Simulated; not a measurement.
**Molecular dynamics of Zn₄Hg₄O₂F₁₁, charge +1**

Input file:

```yaml
accuracy: low
crystal:
  lattice:
    - [0.0, 5.369161, 5.369161]
    - [5.369161, 0.0, 5.369161]
    - [5.369161, 5.369161, 0.0]
  atoms:
    - { symbol: Zn, position: [0.60280083, 0.65724379, 0.10760594] }
    - { symbol: Zn, position: [0.58233189, 0.16405022, 0.57973081] }
    - { symbol: Zn, position: [0.09879242, 0.59284288, 0.6381536] }
    - { symbol: Zn, position: [0.59939175, 0.63895434, 0.61897439] }
    - { symbol: Hg, position: [0.1228256, 0.1183396, 0.64655316] }
    - { symbol: Hg, position: [0.13904427, 0.61828784, 0.12307426] }
    - { symbol: Hg, position: [0.63246401, 0.11370565, 0.11976998] }
    - { symbol: Hg, position: [0.15133239, 0.13709009, 0.13333181] }
    - { symbol: O, position: [0.24797396, 0.27003916, 0.27386237] }
    - { symbol: O, position: [0.01836861, -0.02342163, -0.00720654] }
    - { symbol: F, position: [0.55157387, 0.94964549, 0.52555592] }
    - { symbol: F, position: [0.28660054, 0.65767497, 0.30992676] }
    - { symbol: F, position: [0.5324072, 0.56866907, 0.93399034] }
    - { symbol: F, position: [0.91149124, 0.55658222, 0.56638394] }
    - { symbol: F, position: [0.47503972, 0.97024534, 0.98688605] }
    - { symbol: F, position: [0.91573652, 0.62450152, 0.94906054] }
    - { symbol: F, position: [0.83742193, 0.16389895, 0.33474442] }
    - { symbol: F, position: [0.28471586, 0.73147379, 0.62442042] }
    - { symbol: F, position: [0.70060933, 0.27166329, 0.65664324] }
    - { symbol: F, position: [0.28721297, 0.29488275, 0.71098165] }
    - { symbol: F, position: [0.67229199, 0.71317448, 0.28903504] }
total_charge: 1
basis:
  ecutwfc: 420.0
kpoints:
  mp_grid: { grid: [2, 2, 2] }
hamiltonian:
  xc: lda
scf:
  occupations: { method: fermi_dirac, width: 0.05 }
  lower_state_search: "off"
md:
  timestep: 1
  n_steps: 210
  ensemble: nvt_langevin
  temperature: 650.0
  initial_velocities: maxwell_boltzmann
  seed: 716063
  friction: 0.05
```

Run as:

```bash
$ dft run input.yaml --threads 2 --pin off --max-ram 5120MiB --backend cpu --events-out ev --progress --plain --runs-dir out
```

It goes on from the last frame of an earlier run, with new velocities.

Output, in part (step lines):

```
md step     0: t =     0.00 fs  T =   619.0 K  F+E_penalty+E_count = -76919.17554058 eV  E_kin = 1.680380 eV  (14 SCF iters)
md step     1: t =     1.00 fs  T =   695.7 K  F+E_penalty+E_count = -76919.17791233 eV  E_kin = 1.888365 eV  (9 SCF iters)
md step     2: t =     2.00 fs  T =   679.8 K  F+E_penalty+E_count = -76919.17939643 eV  E_kin = 1.845418 eV  (9 SCF iters)
md step     3: t =     3.00 fs  T =   657.3 K  F+E_penalty+E_count = -76919.18032088 eV  E_kin = 1.784097 eV  (10 SCF iters)
md step     4: t =     4.00 fs  T =   605.6 K  F+E_penalty+E_count = -76919.18295819 eV  E_kin = 1.643953 eV  (9 SCF iters)
md step     5: t =     5.00 fs  T =   604.9 K  F+E_penalty+E_count = -76919.18741269 eV  E_kin = 1.641866 eV  (7 SCF iters)
md step     6: t =     6.00 fs  T =   569.5 K  F+E_penalty+E_count = -76919.19591260 eV  E_kin = 1.545981 eV  (8 SCF iters)
md step     7: t =     7.00 fs  T =   617.6 K  F+E_penalty+E_count = -76919.21207926 eV  E_kin = 1.676547 eV  (7 SCF iters)
[... lines left out ...]
md step   210: t =   210.00 fs  T =   582.5 K  F+E_penalty+E_count = -76919.34286972 eV  E_kin = 1.581170 eV  (9 SCF iters)
```

The steps, from the saved trajectory:

```
time (fs)  T (K)  potential energy less start (eV)
        0    619                             0.000
        7    618                            -0.037
       14    647                            -0.118
       21    696                            -0.109
       28    727                            -0.019
       35    689                             0.096
       42    618                             0.180
       49    677                             0.333
       56    720                             0.336
       63    569                             0.185
       70    878                            -0.012
       77    860                             0.177
       84    550                             0.309
       91    558                             0.363
       98    734                             0.273
      105    714                             0.200
      112    713                             0.155
      119    570                             0.211
      126    453                             0.218
      133    391                             0.201
      140    496                             0.183
      147    514                             0.275
      154    615                             0.306
      161    793                             0.209
      168    751                             0.124
      175    738                            -0.046
      182    691                            -0.038
      189    588                             0.002
      196    690                            -0.081
      203    743                            -0.166
      210    582                            -0.167
```

The run went to its last step. A run of 0.21 ps of so small a system gives no equilibrium averages. Limits of this set-up: no spin, though dangling bonds at a vacancy may carry it, a small cell, in which the defect meets its images, low accuracy level, charged cell in a uniform background, uncorrected.

Mean squared displacements from the first frame to the last, about the centre of mass: Zn 0.07 Å², Hg 0.05 Å², O 0.16 Å², F 0.12 Å².

Last frame:

```xyz
21
Lattice="0.0000 5.3692 5.3692 5.3692 0.0000 5.3692 5.3692 5.3692 0.0000" Properties=species:S:1:pos:R:3
Zn 4.114 3.596 6.627
Zn 4.323 6.429 3.861
Zn 6.878 4.003 3.753
Zn 6.754 6.524 6.601
Hg 3.878 4.104 1.140
Hg 4.087 1.241 3.772
Hg 1.193 4.125 3.975
Hg 1.382 1.714 1.385
O 2.674 3.207 2.611
O -0.239 -0.237 -0.224
F 8.209 5.999 8.110
F 5.187 3.242 5.164
F 8.174 7.655 5.598
F 6.185 7.839 8.074
F 10.243 7.936 7.946
F 8.230 9.865 7.859
F 2.740 6.271 5.394
F 7.302 4.784 5.411
F 5.360 7.338 5.186
F 5.906 5.624 3.084
F 5.415 5.260 7.349
```

Run time: 27 min on 2 threads of Intel(R) Xeon(R) Platinum 8488C (Sapphire Rapids), on a shared host, peak memory 1.1 GiB.
